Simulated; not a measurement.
**Bi3C: what a guessed cell relaxes into**

The task: take a trial cell of Bi3C to zero force and stress.

Method: DFT PBE, scalar-relativistic, plane waves, PAW.

### Step 1. The system as given

It takes space group Fm-3m (No. 225, cubic). The conventional cell has a = 7.785 Å, b = 7.785 Å, c = 7.785 Å, α = 90.00°, β = 90.00°, γ = 90.00°. Bi (site symmetry -43m) is surrounded by 4 Bi at 3.37 Å and 4 C at 3.37 Å. Around Bi (site symmetry m-3m) lie 8 Bi at 3.37 Å. C (site symmetry m-3m) has 8 Bi at 3.37 Å as nearest neighbours.

Structure file:

```cif
data_structure
_symmetry_space_group_name_H-M 'P 1'
_symmetry_Int_Tables_number 1
_cell_length_a 5.5049
_cell_length_b 5.5049
_cell_length_c 5.5049
_cell_angle_alpha 60.000
_cell_angle_beta 60.000
_cell_angle_gamma 60.000
_cell_volume 117.96
loop_
_atom_site_label
_atom_site_type_symbol
_atom_site_fract_x
_atom_site_fract_y
_atom_site_fract_z
_atom_site_occupancy
Bi1 Bi 0.25000 0.25000 0.25000 1
Bi2 Bi 0.50000 0.50000 0.50000 1
Bi3 Bi 0.75000 0.75000 0.75000 1
C1 C 0.00000 0.00000 0.00000 1
```

A structure generator made this guess: species swapped into a database cell of Li3Au (Fm-3m, No. 225), with Bi on the Li sites and C on the Au sites. The dimensions are guesses.

### Step 2. A first look at the guess

File input.yaml:

```yaml
crystal:
  lattice:
    - [0.0, 3.89253375, 3.89253375]
    - [3.89253375, 0.0, 3.89253375]
    - [3.89253375, 3.89253375, 0.0]
  atoms:
    - { symbol: Bi, position: [0.25, 0.25, 0.25] }
    - { symbol: Bi, position: [0.5, 0.5, 0.5] }
    - { symbol: Bi, position: [0.75, 0.75, 0.75] }
    - { symbol: C, position: [0.0, 0.0, 0.0] }
basis:
  ecutwfc: 420
kpoints:
  mp_grid: { grid: [4, 4, 4] }
hamiltonian:
  xc: pbe
scf:
  occupations: { method: gaussian, width: 0.1 }
  lower_state_search: "off"
output:
  forces: true
  stress: true
  eigenvalues: true
```

Launch:

```console
$ dft run input.yaml --threads 1 --pin off --max-ram 2048MiB --backend cpu --events-out ev --progress --plain --runs-dir out
```

The log of the run, cut to the lines that bear on the results:

```text
[...]
SCF converged after 6 iterations
Free energy (F): -37434.105099 eV
[...]
E sigma→0 (E₀):  -37434.086569 eV
Entropy (-TS):   -0.037060 eV (-9.265 meV/atom)
Fermi energy:    8.913924 eV
[...]
--- Forces (eV/Å), atoms counted from 1 ---
  atom   1  Bi     0.00000000     0.00000000    -0.00000000
  atom   2  Bi     0.00000000    -0.00000000    -0.00000000
  atom   3  Bi    -0.00000000     0.00000000     0.00000000
  atom   4  C     -0.00000000     0.00000000     0.00000000
[...]
--- Stress (GPa, compression-positive) ---
       -5.133177       0.000000       0.000000
        0.000000      -5.133177      -0.000000
        0.000000      -0.000000      -5.133177
  P = ⅓ Tr σ = -5.1332 GPa (-51.332 kbar)
--- Band table (eV; the first three rows and the last of 8) ---
[...]
```

Wall time 1.5 s (1 thread of Arm Neoverse V2, shared host); peak memory 0.34 GiB.

Read-out: pressure -5.1 GPa, largest force 0.00 eV/Å, gap on this mesh none (metal). A cheap, loose relaxation comes first.

### Step 3. Rough relaxation on the coarse mesh

input.yaml, as its differences from that of step 2:

```diff
@@ -23 +23,6 @@
   eigenvalues: true
+relax:
+  adjacent_minimum: "off"
+  f_tol: 0.04
+  max_steps: 70
+  cell: { stress_tol: 0.4 }
```

Launch:

```console
$ dft run input.yaml --threads 1 --pin off --max-ram 2048MiB --backend cpu --events-out ev --progress --plain --runs-dir out
```

The log of the run:

```text
Warning: RAYON_NUM_THREADS=1 ignored (pool sized by the plan → 1); use --threads N
Engine: dft, aarch64-unknown-linux-gnu
Pseudopotentials: kind: paw
Pseudopotential: Bi, paw, valence charge 15, recommended cutoff 420 eV (normal), Bi.paw
Pseudopotential: C, paw, valence charge 4, recommended cutoff 420 eV (normal), C.paw
Functional definition: PBE
  parameter kappa = 0.804
  parameter beta = 0.06672455060314922
  exchange = pbe_x(kappa = kappa, mu = beta*pi^2/3)
  correlation = pbe_c(beta = beta)
Crystal: 4 atoms, lattice volume = 117.958 Å³
Basis set: ecut = 420 eV, 2277 PW (Γ), exchange–correlation on 80×80×80 points (8 copies of the dense FFT grid, shifted against one another)
Bands: 30, of which v1, the nominal top of the filled ones, is band 25 counted from 1 (24 counted from 0)
Symmetry: 48 space group operations
Space group: Fm-3m (ITA 225), of the structure as read, at distance tolerance 4.9e-5 Å
k-points: 8 of 64
Non-local potential: Bi, projectors of the file, l = 0: 2, l = 1: 2, l = 2: 2, l = 3: 2
Non-local potential: C, projectors of the file, l = 0: 2, l = 1: 2, l = 2: 1
PAW form: soft (Blöchl's): semilocal exchange-correlation on the pseudo side does not see the compensation charge
PAW one-centre angular grid: Bi, 590 points (default); XC on 64 Gauss nodes
PAW one-centre angular grid: C, 110 points (default); XC on 64 Gauss nodes
Initial density: superposition of atomic densities (neutral atoms: chi_scale 0, normalization atom), corrected by the library's trained network
Initial wavefunctions: pseudopotential atomic-orbital guess
Functional: x = pbe(κ = 0.804, μ = 0.2195149727645171), c = pbe(β = 0.06672455060314922)
SCF iter   1: F=—  HF=-37434.106735 eV  |F-HF|=—  |Δ(HF+E_count)|=         —  Δρ=2.17e-3  dr2=1.36e-2  ethr=1.77e-3  ⟨swp⟩=7.4  Hψ=1073  notcnv=0
preconditioner: auto → Resta (q_TF=auto, 2.357 Å⁻¹)  ε∞=2.8  [insulator: Δε(μ)=0.118 eV  Ē_g=17.856 eV  σ=0.100 eV  W_gap=0.60  n_scr=26 (ndim 8)  ℏωp=23.9 eV  f_vac=0.000  D(μ)=7.09/eV (n_scr^D=64)  ε∞_Penn≈2.8]
SCF iter   2: F=—  HF=-37434.104797 eV  |F-HF|=—  |Δ(HF+E_count)|=   1.94e-3  Δρ=1.04e-3  dr2=2.28e-3  ethr=2.77e-5  ⟨swp⟩=1.9  Hψ=449  notcnv=0
SCF iter   3: F=—  HF=-37434.105057 eV  |F-HF|=—  |Δ(HF+E_count)|=   2.60e-4  Δρ=2.30e-4  dr2=5.05e-5  ethr=4.64e-6  ⟨swp⟩=2.5  Hψ=339  notcnv=0
SCF iter   4: F=—  HF=-37434.105087 eV  |F-HF|=—  |Δ(HF+E_count)|=   3.07e-5  Δρ=9.59e-5  dr2=9.44e-6  ethr=1.03e-7  ⟨swp⟩=2.0  Hψ=426  notcnv=0
SCF iter   5: F=—  HF=-37434.105099 eV  |F-HF|=—  |Δ(HF+E_count)|=   1.16e-5  Δρ=2.68e-5  dr2=6.40e-7  ethr=1.93e-8  ⟨swp⟩=2.0  Hψ=437  notcnv=0
SCF iter   6: F=-37434.105099 eV  HF=-37434.105099 eV  |F-HF|=2.52e-9  |Δ(HF+E_count)|=   1.09e-7  Δρ=2.70e-6  dr2=7.10e-9  ethr=2.04e-10  ⟨swp⟩=8.5  Hψ=1238  notcnv=0
SCF 1 converged in 6 iterations: F = -37434.105099 eV  dr2 = 7.10e-9
relax step   1: F+E_penalty+E_count = -37434.10509891 eV  Δ(F+E_penalty+E_count) = +0.000e0 eV  max|allowed force component| = 3.759e-18 eV/Å  Δτ_max = 0.0000 Å  P = -5.133 GPa  Ω = 117.958 Å³  (6 SCF iters, dr2 threshold 1.00e-7 eV, accepted)
Crystal: 4 atoms, lattice volume = 101.439 Å³
Basis set: ecut = 420 eV, 1989 PW (Γ), exchange–correlation on 80×80×80 points (8 copies of the dense FFT grid, shifted against one another)
Initial density: handed on by an earlier stage of this run
Initial wavefunctions: those handed on with the density
iter 1 solved again at ethr=4.37e-4 eV; its pass at ethr=3.10e-3 eV (dr2=2.14e-1 eV) is discarded
SCF iter   1: F=—  HF=-37434.351452 eV  |F-HF|=—  |Δ(HF+E_count)|=         —  Δρ=9.37e-3  dr2=2.10e-1  ethr=4.37e-4  ⟨swp⟩=1.0  Hψ=1289  notcnv=0
preconditioner: auto → Kerker (q_TF=auto, 2.417 Å⁻¹)  [metal: Δε(μ)=0.059 eV  Ē_g=18.313 eV  σ=0.100 eV  W_gap=0.31  n_scr=26 (ndim 8)  ℏωp=25.8 eV  f_vac=0.000  D(μ)=11.36/eV (n_scr^D=168)]
SCF iter   2: F=—  HF=-37434.337666 eV  |F-HF|=—  |Δ(HF+E_count)|=   1.38e-2  Δρ=4.74e-3  dr2=5.48e-2  ethr=4.28e-4  ⟨swp⟩=1.0  Hψ=240  notcnv=0
SCF iter   3: F=—  HF=-37434.332519 eV  |F-HF|=—  |Δ(HF+E_count)|=   5.15e-3  Δρ=3.65e-4  dr2=8.68e-5  ethr=1.12e-4  ⟨swp⟩=1.4  Hψ=247  notcnv=0
SCF iter   4: F=—  HF=-37434.332618 eV  |F-HF|=—  |Δ(HF+E_count)|=   9.93e-5  Δρ=7.39e-5  dr2=5.51e-6  ethr=1.77e-7  ⟨swp⟩=2.4  Hψ=345  notcnv=0
iter 5 did not close the SCF: its close was put off for the readings that it lacked (scf_convergence_deferred on its scf_iter line)
SCF iter   5: F=-37434.332620 eV  HF=-37434.332620 eV  |F-HF|=4.16e-8  |Δ(HF+E_count)|=   1.68e-6  Δρ=1.84e-5  dr2=2.50e-7  ethr=1.12e-8  ⟨swp⟩=2.5  Hψ=427  notcnv=0
SCF iter   6: F=-37434.332620 eV  HF=-37434.332620 eV  |F-HF|=1.75e-9  |Δ(HF+E_count)|=   9.33e-8  Δρ=4.23e-6  dr2=1.63e-8  ethr=5.09e-10  ⟨swp⟩=4.0  Hψ=1183  notcnv=0
SCF 2 converged in 6 iterations: F = -37434.332620 eV  dr2 = 1.63e-8
relax step   2: F+E_penalty+E_count = -37434.33262014 eV  Δ(F+E_penalty+E_count) = -2.275e-1 eV  max|allowed force component| = 6.592e-17 eV/Å  Δτ_max = 0.0000 Å  P = +1.654 GPa  Ω = 101.439 Å³  energy of the carried Pulay correction = +6.865e-3 eV  (6 SCF iters, dr2 threshold 4.00e-7 eV, accepted)
Crystal: 4 atoms, lattice volume = 105.022 Å³
Basis set: ecut = 420 eV, 2085 PW (Γ), exchange–correlation on 80×80×80 points (8 copies of the dense FFT grid, shifted against one another)
iter 1 solved again at ethr=2.68e-5 eV; its pass at ethr=3.10e-3 eV (dr2=1.31e-2 eV) is discarded
SCF iter   1: F=—  HF=-37434.347275 eV  |F-HF|=—  |Δ(HF+E_count)|=         —  Δρ=2.30e-3  dr2=1.34e-2  ethr=2.68e-5  ⟨swp⟩=1.9  Hψ=1325  notcnv=0
preconditioner: auto → Kerker (q_TF=auto, 2.403 Å⁻¹)  [metal: Δε(μ)=0.050 eV  Ē_g=18.232 eV  σ=0.100 eV  W_gap=0.28  n_scr=26 (ndim 8)  ℏωp=25.4 eV  f_vac=0.000  D(μ)=10.01/eV (n_scr^D=136)]
SCF iter   2: F=—  HF=-37434.346388 eV  |F-HF|=—  |Δ(HF+E_count)|=   8.87e-4  Δρ=1.18e-3  dr2=3.53e-3  ethr=2.68e-5  ⟨swp⟩=1.0  Hψ=240  notcnv=0
SCF iter   3: F=—  HF=-37434.346058 eV  |F-HF|=—  |Δ(HF+E_count)|=   3.30e-4  Δρ=1.12e-4  dr2=1.30e-5  ethr=7.20e-6  ⟨swp⟩=1.4  Hψ=245  notcnv=0
SCF iter   4: F=—  HF=-37434.346071 eV  |F-HF|=—  |Δ(HF+E_count)|=   1.30e-5  Δρ=3.13e-5  dr2=1.61e-6  ethr=2.65e-8  ⟨swp⟩=2.4  Hψ=340  notcnv=0
iter 5 did not close the SCF: its close was put off for the readings that it lacked (scf_convergence_deferred on its scf_iter line)
SCF iter   5: F=-37434.346071 eV  HF=-37434.346071 eV  |F-HF|=5.60e-10  |Δ(HF+E_count)|=   4.95e-9  Δρ=4.62e-6  dr2=2.52e-8  ethr=3.29e-9  ⟨swp⟩=2.0  Hψ=285  notcnv=0
SCF iter   6: F=-37434.346071 eV  HF=-37434.346071 eV  |F-HF|=2.76e-10  |Δ(HF+E_count)|=   7.51e-9  Δρ=1.12e-6  dr2=1.55e-9  ethr=5.15e-11  ⟨swp⟩=3.2  Hψ=931  notcnv=0
SCF 3 converged in 6 iterations: F = -37434.346071 eV  dr2 = 1.55e-9
relax step   3: F+E_penalty+E_count = -37434.34607116 eV  Δ(F+E_penalty+E_count) = -1.345e-2 eV  max|allowed force component| = 3.412e-17 eV/Å  Δτ_max = 0.0000 Å  P = -0.256 GPa  Ω = 105.022 Å³  energy of the carried Pulay correction = +5.289e-3 eV  (6 SCF iters, dr2 threshold 4.00e-7 eV, accepted)
Basis set: ecut = 420 eV, 2085 PW (Γ), exchange–correlation on 72×72×72 points (8 copies of the dense FFT grid, shifted against one another)
Initial wavefunctions: pseudopotential atomic-orbital guess (no wavefunctions were taken with the density)
iter 1 solved again at ethr=1.60e-7 eV; its pass at ethr=3.10e-3 eV (dr2=7.86e-5 eV) is discarded
SCF iter   1: F=—  HF=-37434.341919 eV  |F-HF|=—  |Δ(HF+E_count)|=         —  Δρ=1.95e-4  dr2=1.17e-5  ethr=1.60e-7  ⟨swp⟩=3.1  Hψ=1839  notcnv=0
preconditioner: auto → Kerker (q_TF=auto, 2.403 Å⁻¹)  [metal: Δε(μ)=0.034 eV  Ē_g=18.218 eV  σ=0.100 eV  W_gap=0.19  n_scr=26 (ndim 8)  ℏωp=25.4 eV  f_vac=0.000  D(μ)=10.27/eV (n_scr^D=136)]
SCF iter   2: F=—  HF=-37434.341908 eV  |F-HF|=—  |Δ(HF+E_count)|=   1.08e-5  Δρ=1.01e-4  dr2=2.35e-6  ethr=2.39e-8  ⟨swp⟩=2.4  Hψ=330  notcnv=0
SCF iter   3: F=—  HF=-37434.341974 eV  |F-HF|=—  |Δ(HF+E_count)|=   6.54e-5  Δρ=1.24e-5  dr2=3.87e-8  ethr=4.79e-9  ⟨swp⟩=2.0  Hψ=305  notcnv=0
SCF iter   4: F=—  HF=-37434.341974 eV  |F-HF|=—  |Δ(HF+E_count)|=   7.08e-8  Δρ=1.73e-6  dr2=4.69e-9  ethr=7.89e-11  ⟨swp⟩=2.1  Hψ=337  notcnv=0
iter 5 did not close the SCF: its close was put off for the readings that it lacked (scf_convergence_deferred on its scf_iter line)
SCF iter   5: F=-37434.341974 eV  HF=-37434.341974 eV  |F-HF|=1.46e-11  |Δ(HF+E_count)|=  7.13e-10  Δρ=2.65e-7  dr2=5.62e-11  ethr=9.57e-12  ⟨swp⟩=2.0  Hψ=292  notcnv=0
SCF iter   6: F=-37434.341974 eV  HF=-37434.341974 eV  |F-HF|=7.28e-12  |Δ(HF+E_count)|=  7.28e-12  Δρ=6.65e-8  dr2=5.28e-12  ethr=1.00e-12  ⟨swp⟩=3.1  Hψ=860  notcnv=0
SCF 4 converged in 6 iterations: F = -37434.341974 eV  dr2 = 5.28e-12
relax step   4: F+E_penalty+E_count = -37434.34197390 eV  Δ(F+E_penalty+E_count) = +4.097e-3 eV  max|allowed force component| = 3.123e-17 eV/Å  Δτ_max = 0.0000 Å  P = -0.286 GPa  Ω = 105.022 Å³  stress off target by 2.86e-1 GPa  SCF on the basis re-selected at this cell (its energy is not comparable with the rows above)  (6 SCF iters)
basis re-selected at this cell: Δ(F+E_penalty+E_count) = +4.097e-3 eV, ΔP = -0.030 GPa vs the last step (what re-selecting the basis moved, of the pressure what is left beyond the Pulay correction that the steps carried, after the strain that the cell walked since its last selection, with what the two solves' SCF thresholds leave and, on support functions, any second-order correction that the steps lacked; it is no measure of the basis error at this ecutwfc). The dense FFT grid was sized anew with the basis: this SCF ran on 36×36×36 points, the steps before it on 40×40×40, so part of this shift can come from that change (see relax.cell in the input reference). This SCF's stress stands 2.86e-1 GPa from its target on what of the cell is left free (relax.cell.stress_tol is 4.00e-1 GPa) and its largest allowed force component is 3.12e-17 eV/Å (relax.f_tol is 4.00e-2 eV/Å): within both
SCF converged after 6 iterations
Free energy (F): -37434.341974 eV
Harris-Foulkes:  -37434.341974 eV  (|F-HF|=7.28e-12)
Internal energy: -37434.290600 eV  (E = F + TS)
E sigma→0 (E₀):  -37434.316287 eV
Entropy (-TS):   -0.051374 eV (-12.843 meV/atom)
Fermi energy:    10.567072 eV
--- Per-component energies (eV) ---
  E_band       = -268.378627
  E_kinetic    = 979.691329
  E_local      = -4425.764374  (includes V_loc(G=0)·N_el)
  E_nonlocal   = 1708.964051
  E_hartree    = 1408.798919
  E_xc         = -498.421240
  E_vxc        = -487.392763  (∫ρ·V_xc dr)
  E_paw        = -32085.925610  (= ΣΔE_a)
  E_vpaw       = -861.473438  (= ΣTr[D̂ρ^β])
  E_aug_tail   = -0.001307  (compensation charges beyond the density's cutoff)
  E_ewald      = -4521.632368
  E_smearing   = -0.051374  (= −TS)
  E_closure    = 0.000000  (closes the sum)
  Σ components = -37434.341974   (vs F -37434.341974, Δ=0.00e0)
--- Forces (eV/Å), atoms counted from 1 ---
  atom   1  Bi     0.00000000     0.00000000    -0.00000000
  atom   2  Bi     0.00000000    -0.00000000     0.00000000
  atom   3  Bi    -0.00000000    -0.00000000     0.00000000
  atom   4  C     -0.00000000     0.00000000    -0.00000000
  max |Σ_I F_I| component: 4.63e-18 eV/Å
--- Stress (GPa, compression-positive) ---
       -0.286413      -0.000000      -0.000000
       -0.000000      -0.286413      -0.000000
       -0.000000      -0.000000      -0.286413
  P = ⅓ Tr σ = -0.2864 GPa (-2.864 kbar)
--- Band table (eV; the first three rows and the last of 8) ---
  k-point 0: bands = ["-12.3372", "-12.3372", "-12.3253", "-12.3253", "-12.3253", "-12.2603", "-12.2603", "-12.2603", "-12.1782", "-12.1782", "-12.1290", "-12.1290", "-12.0930", "-12.0930", "-12.0930", "-2.8789", "1.2642", "2.0131", "3.3739", "8.7033", "8.7033", "8.7033", "8.7518", "8.7518", "8.7518", "9.5845", "9.5845", "9.5845", "15.4172", "15.4172"]
  k-point 1: bands = ["-12.3441", "-12.3441", "-12.3335", "-12.3113", "-12.3113", "-12.2481", "-12.2481", "-12.2306", "-12.1964", "-12.1964", "-12.1376", "-12.1376", "-12.1175", "-12.0838", "-12.0838", "-2.4205", "0.7290", "1.6417", "2.8618", "7.6993", "7.7971", "7.7971", "8.8925", "8.8925", "10.5858", "10.5858", "10.9124", "12.1521", "13.3577", "14.7808"]
  k-point 2: bands = ["-12.3593", "-12.3593", "-12.3201", "-12.2647", "-12.2647", "-12.2387", "-12.2387", "-12.2350", "-12.2342", "-12.2342", "-12.1477", "-12.1477", "-12.1293", "-12.0751", "-12.0751", "-1.4492", "-0.5576", "1.4680", "2.4494", "7.5667", "7.5667", "8.4171", "8.4171", "9.2205", "9.9996", "12.2430", "12.2430", "13.1705", "13.6255", "13.6255"]
  k-point 7: bands = ["-12.3644", "-12.3399", "-12.3399", "-12.2747", "-12.2651", "-12.2611", "-12.2611", "-12.2224", "-12.2050", "-12.2050", "-12.1665", "-12.1507", "-12.1041", "-12.1041", "-12.0586", "-0.4103", "-0.1688", "-0.1688", "1.8284", "6.9351", "7.8507", "7.8507", "8.2636", "11.4858", "11.4858", "12.6058", "12.9117", "12.9801", "13.6805", "14.0356"]
--- Relaxed structure (3 steps of the walk, 3 accepted, 1 SCFs on fresh bases) ---
  F+E_penalty+E_count = -37434.34197390 eV   max|allowed force component| = 3.123e-17 eV/Å   (the final SCF, on the basis selected at the relaxed cell)
  cell:  # Å, volume = 105.0223 Å³
    - [-2.216486834309582e-33, 3.7447014143383135, 3.7447014143383135]
    - [3.7447014143383135, -1.11461263219591e-34, 3.7447014143383135]
    - [3.7447014143383135, 3.7447014143383135, 7.292751222081815e-34]
  atoms:
    - { symbol: Bi, position: [0.25, 0.25, 0.25] }
    - { symbol: Bi, position: [0.5, 0.5, 0.5] }
    - { symbol: Bi, position: [0.75, 0.75, 0.75] }
    - { symbol: C, position: [-4.879555286145345e-34, 6.560193129680098e-34, 3.1809391535285866e-34] }
```

Wall time 6.2 s (1 thread of Arm Neoverse V2, shared host); peak memory 0.36 GiB.

Relaxation path:

```
step  E - E(step 1) (eV/cell)  largest force component (eV/Å)  pressure (GPa)  volume (Å³)
   1                   0.0000                          0.0000           -5.13       117.96
   2                  -0.2275                          0.0000            1.65       101.44
   3                  -0.2410                          0.0000           -0.26       105.02
   4                  -0.2369                          0.0000           -0.29       105.02
```

Step 1 is the start. Step 4 repeats the geometry before it on a plane-wave basis chosen anew for that cell, so its energy need not be comparable with the rows above.

Lengths and angles in the start's conventional setting:

|  | before | after | change |
| --- | --- | --- | --- |
| a (Å) | 7.785 | 7.489 | -3.8 % |
| b (Å) | 7.785 | 7.489 | -3.8 % |
| c (Å) | 7.785 | 7.489 | -3.8 % |
| volume (Å³/atom) | 29.49 | 26.26 | -11.0 % |
| shortest distance (Å) | 3.371 | 3.243 | -3.8 % |
| space group (0.01 Å) | Fm-3m | Fm-3m | same |

The run keeps the 48 symmetry operations of the start, so it could not have lowered the symmetry.

(Continued in part 2 of 2.)
